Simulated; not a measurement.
# Cd4Te3Se: further runs on a relaxed guess, part 2 of 2

The task, for Cd4Te3Se: see whether it has a gap, which orbitals make up the states near it and how charge is shared and locate the band edges and the effective masses.

DFT PBE, scalar-relativistic, plane waves, PAW. Earlier steps stand in the parts before.

### Step 4. Eigenvalues a small step from each edge

Contents of input.yaml:

```yaml
crystal:
  lattice:
    - [4.6110131128, 0.0, 0.0]
    - [0.0, 4.6110131128, 0.0]
    - [0.0, 0.0, 12.99240624]
  atoms:
    - { symbol: Cd, position: [0.5, 0.0, 0.6118376057] }
    - { symbol: Cd, position: [0.0, 0.5, 0.8702658377] }
    - { symbol: Cd, position: [0.5, 0.0, 0.1297341623] }
    - { symbol: Cd, position: [0.0, 0.5, 0.3881623943] }
    - { symbol: Te, position: [0.0, 0.0, 0.0] }
    - { symbol: Te, position: [0.5, 0.5, 0.2590847786] }
    - { symbol: Te, position: [0.5, 0.5, 0.7409152214] }
    - { symbol: Se, position: [0.0, 0.0, 0.5] }
basis:
  ecutwfc: 420
kpoints:
  mp_grid: { grid: [8, 8, 4] }
hamiltonian:
  xc: pbe
scf:
  occupations: { method: gaussian, width: 0.02 }
output:
  forces: false
  stress: false
  eigenvalues: true
  eigenstates:
    kpoints:
      - [0.0, 0.0, 0.0]
      - [0.014677311, 0.0, 0.0]
      - [-0.014677311, 0.0, 0.0]
      - [0.0, 0.014677311, 0.0]
      - [0.0, -0.014677311, 0.0]
      - [0.0, 0.0, 0.041356114]
      - [0.0, 0.0, -0.041356114]
      - [0.010378426, 0.010378426, 0.0]
      - [-0.010378426, -0.010378426, 0.0]
      - [0.010378426, 0.0, 0.029243188]
      - [-0.010378426, 0.0, -0.029243188]
      - [0.0, 0.010378426, 0.029243188]
      - [0.0, -0.010378426, -0.029243188]
      - [0.008473949, 0.008473949, 0.023876963]
      - [-0.008473949, -0.008473949, -0.023876963]
      - [0.0, 0.0, 0.0]
      - [0.014677311, 0.0, 0.0]
      - [-0.014677311, 0.0, 0.0]
      - [0.0, 0.014677311, 0.0]
      - [0.0, -0.014677311, 0.0]
      - [0.0, 0.0, 0.041356114]
      - [0.0, 0.0, -0.041356114]
      - [0.010378426, 0.010378426, 0.0]
      - [-0.010378426, -0.010378426, 0.0]
      - [0.010378426, 0.0, 0.029243188]
      - [-0.010378426, 0.0, -0.029243188]
      - [0.0, 0.010378426, 0.029243188]
      - [0.0, -0.010378426, -0.029243188]
      - [0.008473949, 0.008473949, 0.023876963]
      - [-0.008473949, -0.008473949, -0.023876963]
    e_range: [-1.982613, 1.982613]
checkpoint:
  read: start.run
  write: ck
  compress: false
  write_wavefunctions: false
  write_every: 100000
```

On the command line:

```bash
> dft run input.yaml --threads 1 --pin off --max-ram 2560MiB --backend cpu --events-out ev --progress --plain --runs-dir out
```

Log:

```text
[... 34 lines left out ...]
SCF 1 converged in 3 iterations: F = -59430.744725 eV  dr2 = 1.36e-9
NSCF: frozen V_eff on 30 k-points
SCF converged after 3 iterations
Free energy (F): -59430.744725 eV
Harris-Foulkes:  -59430.744725 eV  (|F-HF|=3.86e-9)
Internal energy: -59430.744725 eV  (E = F + TS)
E sigma→0 (E₀):  -59430.744725 eV
Fermi energy:    6.925966 eV
--- Per-component energies (eV) ---
  E_band       = -3357.411720
  E_kinetic    = 2676.290521
  E_local      = -23323.684328  (includes V_loc(G=0)·N_el)
  E_nonlocal   = -1392.230264
  E_hartree    = 11530.446567
  E_xc         = -1181.826484
  E_vxc        = -1294.074608  (∫ρ·V_xc dr)
  E_paw        = -32233.145940  (= ΣΔE_a)
  E_vpaw       = -3084.605520  (= ΣTr[D̂ρ^β])
  E_aug_tail   = -0.001096  (compensation charges beyond the density's cutoff)
  E_ewald      = -15506.593700
  E_smearing   = -0.000000  (= −TS)
  E_closure    = -0.000000  (closes the sum)
  Σ components = -59430.744725   (vs F -59430.744725, Δ=0.00e0)
--- Band table (eV; the first three rows and the last of 45) ---
  k-point 0: bands = ["-95.2603", "-95.2603", "-95.2118", "-95.2118", "-56.3248", "-56.3248", "-56.3244", "-56.3244", "-56.3183", "-56.3183", "-56.2870", "-56.2870", "-56.2840", "-56.2839", "-56.2597", "-56.2597", "-40.1706", "-40.1679", "-40.1485", "-40.1485", "-40.1394", "-29.1760", "-29.1760", "-29.1719", "-29.1703", "-29.1652", "-29.1652", "-29.1639", "-29.1633", "-29.1633", "-29.1609", "-29.1609", "-29.1562", "-29.1562", "-29.1499", "-29.1499", "-5.5770", "-4.0784", "-3.9205", "-3.7615", "-1.3664", "-1.3664", "-1.3634", "-1.3010", "-1.3010", "-1.2906", "-1.2906", "-1.2239", "-1.2220", "-1.2135", "-1.2068", "-1.2068", "-1.1457", "-1.1428", "-1.1313", "-1.1122", "-1.1024", "-1.0772", "-1.0701", "-0.7276", "2.6909", "4.0102", "4.2298", "4.8758", "4.8758", "5.5905", "5.5905", "5.8505", "5.8505", "6.6312", "6.6844", "6.6844", "7.1670", "9.4612", "9.4897", "9.6199", "9.6667", "10.1082", "10.2788", "11.5818", "11.5818", "11.6127", "13.1154", "13.1154", "13.4657", "13.4657", "13.6260"]
  k-point 1: bands = ["-95.2603", "-95.2603", "-95.2118", "-95.2118", "-56.3248", "-56.3248", "-56.3244", "-56.3244", "-56.3183", "-56.3183", "-56.2870", "-56.2870", "-56.2840", "-56.2839", "-56.2597", "-56.2597", "-40.1706", "-40.1679", "-40.1485", "-40.1485", "-40.1394", "-29.1760", "-29.1760", "-29.1719", "-29.1703", "-29.1652", "-29.1652", "-29.1639", "-29.1633", "-29.1633", "-29.1609", "-29.1609", "-29.1562", "-29.1562", "-29.1499", "-29.1499", "-5.5770", "-4.0810", "-3.9167", "-3.7626", "-1.3613", "-1.3613", "-1.3536", "-1.3237", "-1.3237", "-1.2684", "-1.2684", "-1.2653", "-1.2215", "-1.2114", "-1.2114", "-1.2087", "-1.1525", "-1.1426", "-1.1316", "-1.1165", "-1.1022", "-1.0702", "-1.0021", "-0.7704", "2.7949", "3.5721", "4.7394", "4.9031", "4.9031", "5.4383", "5.4383", "6.0476", "6.0476", "6.1013", "6.6061", "6.6061", "7.7191", "9.1220", "9.4842", "9.6590", "9.6963", "9.9798", "10.5443", "11.4213", "11.6984", "11.6984", "12.6515", "12.6515", "13.8099", "13.9594", "14.0052"]
  k-point 2: bands = ["-95.2603", "-95.2603", "-95.2118", "-95.2118", "-56.3248", "-56.3248", "-56.3244", "-56.3244", "-56.3183", "-56.3183", "-56.2870", "-56.2870", "-56.2840", "-56.2839", "-56.2597", "-56.2597", "-40.1706", "-40.1679", "-40.1485", "-40.1485", "-40.1394", "-29.1760", "-29.1760", "-29.1719", "-29.1703", "-29.1652", "-29.1652", "-29.1639", "-29.1633", "-29.1633", "-29.1609", "-29.1609", "-29.1562", "-29.1562", "-29.1499", "-29.1499", "-5.5769", "-4.0836", "-3.9129", "-3.7638", "-1.3484", "-1.3484", "-1.3442", "-1.3442", "-1.3328", "-1.3059", "-1.2540", "-1.2540", "-1.2181", "-1.2181", "-1.2168", "-1.2134", "-1.1534", "-1.1424", "-1.1319", "-1.1175", "-1.1021", "-1.0702", "-0.8922", "-0.8637", "3.0043", "3.2236", "4.9378", "4.9378", "5.3217", "5.3335", "5.3335", "5.4834", "6.2476", "6.2476", "6.4701", "6.4701", "8.3928", "8.5297", "9.5183", "9.6048", "9.8129", "9.8431", "10.8759", "11.1000", "11.9049", "11.9049", "12.2876", "12.2876", "14.2493", "14.3015", "14.6139"]
  k-point 44: bands = ["-95.2603", "-95.2603", "-95.2118", "-95.2118", "-56.3248", "-56.3248", "-56.3244", "-56.3244", "-56.3183", "-56.3183", "-56.2870", "-56.2870", "-56.2839", "-56.2839", "-56.2598", "-56.2597", "-40.1706", "-40.1679", "-40.1485", "-40.1485", "-40.1394", "-29.1762", "-29.1762", "-29.1715", "-29.1696", "-29.1654", "-29.1654", "-29.1641", "-29.1635", "-29.1635", "-29.1606", "-29.1606", "-29.1554", "-29.1554", "-29.1501", "-29.1501", "-5.3906", "-3.6895", "-3.6893", "-3.6884", "-1.2601", "-1.2538", "-1.2457", "-1.2457", "-1.2454", "-1.2383", "-1.2383", "-1.1959", "-1.1959", "-1.1687", "-1.1687", "-1.1665", "-1.1214", "-1.1214", "-1.0885", "-1.0885", "-0.8060", "-0.6687", "-0.6675", "-0.6396", "2.6615", "2.6615", "2.7849", "2.7849", "4.6804", "4.7658", "4.7658", "4.8019", "4.8019", "4.8433", "4.8925", "4.9287", "9.9234", "9.9234", "10.0696", "10.1353", "10.1980", "10.2499", "10.2770", "10.2770", "13.7925", "13.7925", "13.8833", "14.1043", "14.1093", "14.5169", "14.6281"]
```

Run time: 3.6 min. Hardware: 1 thread of Intel Xeon at 2.50GHz (Skylake/Cascade Lake), shared host; peak memory 0.96 GiB.

The search puts the valence top at k = (0.000, 0.000, 0.000) and the conduction bottom at (0.000, 0.000, 0.000), 0.48 eV apart.

Curvature masses (electron masses; step 0.02 1/Å; n/a where the band is flat or the point is no extremum):

```csv
carrier,band,x,y,z,[110],[101],[011],[111]
hole,72,3.28,3.28,0.67,0.58,1.12,1.12,0.61
hole,71,0.05,0.05,0.67,0.05,0.12,0.12,0.09
electron,73,0.05,0.05,0.05,0.05,0.05,0.05,0.05
```

Spin-orbit coupling is left out. With atoms this heavy it can split or remix the bands at the edges, so these masses can change.

### Step 5. Outcome

What follows sums up all 2 parts.

| quantity | value |
| --- | --- |
| gap | 0.48 eV, direct on the path |
| Bader charges | Cd +0.52 to +0.62, Te -0.52, Se -0.73 e |
| gap over the zone | 0.48 eV, direct |
| valence top, conduction bottom (fractional k) | (0.000, 0.000, 0.000), (0.000, 0.000, 0.000) |
| hole masses | 0.05 to 3.28 m0 along the directions sampled |
| electron masses | 0.05 to 0.05 m0 along the directions sampled |

In words: It has a gap of 0.48 eV, with the valence top at Γ and the conduction bottom at Γ on the path. Of the projected weight, the top eV of the valence band is Te 5p (81 %), and the lowest eV of the conduction band Cd 5s (54 %) and Te 5p (24 %). By Bader's charges (0.7 e at most) the bonding is polar. Electron masses come out at 0.05 and hole masses at 0.05 to 3.28 m0. These cover the sampled directions only. Spin-orbit coupling is left out, which matters for the bands of Te.
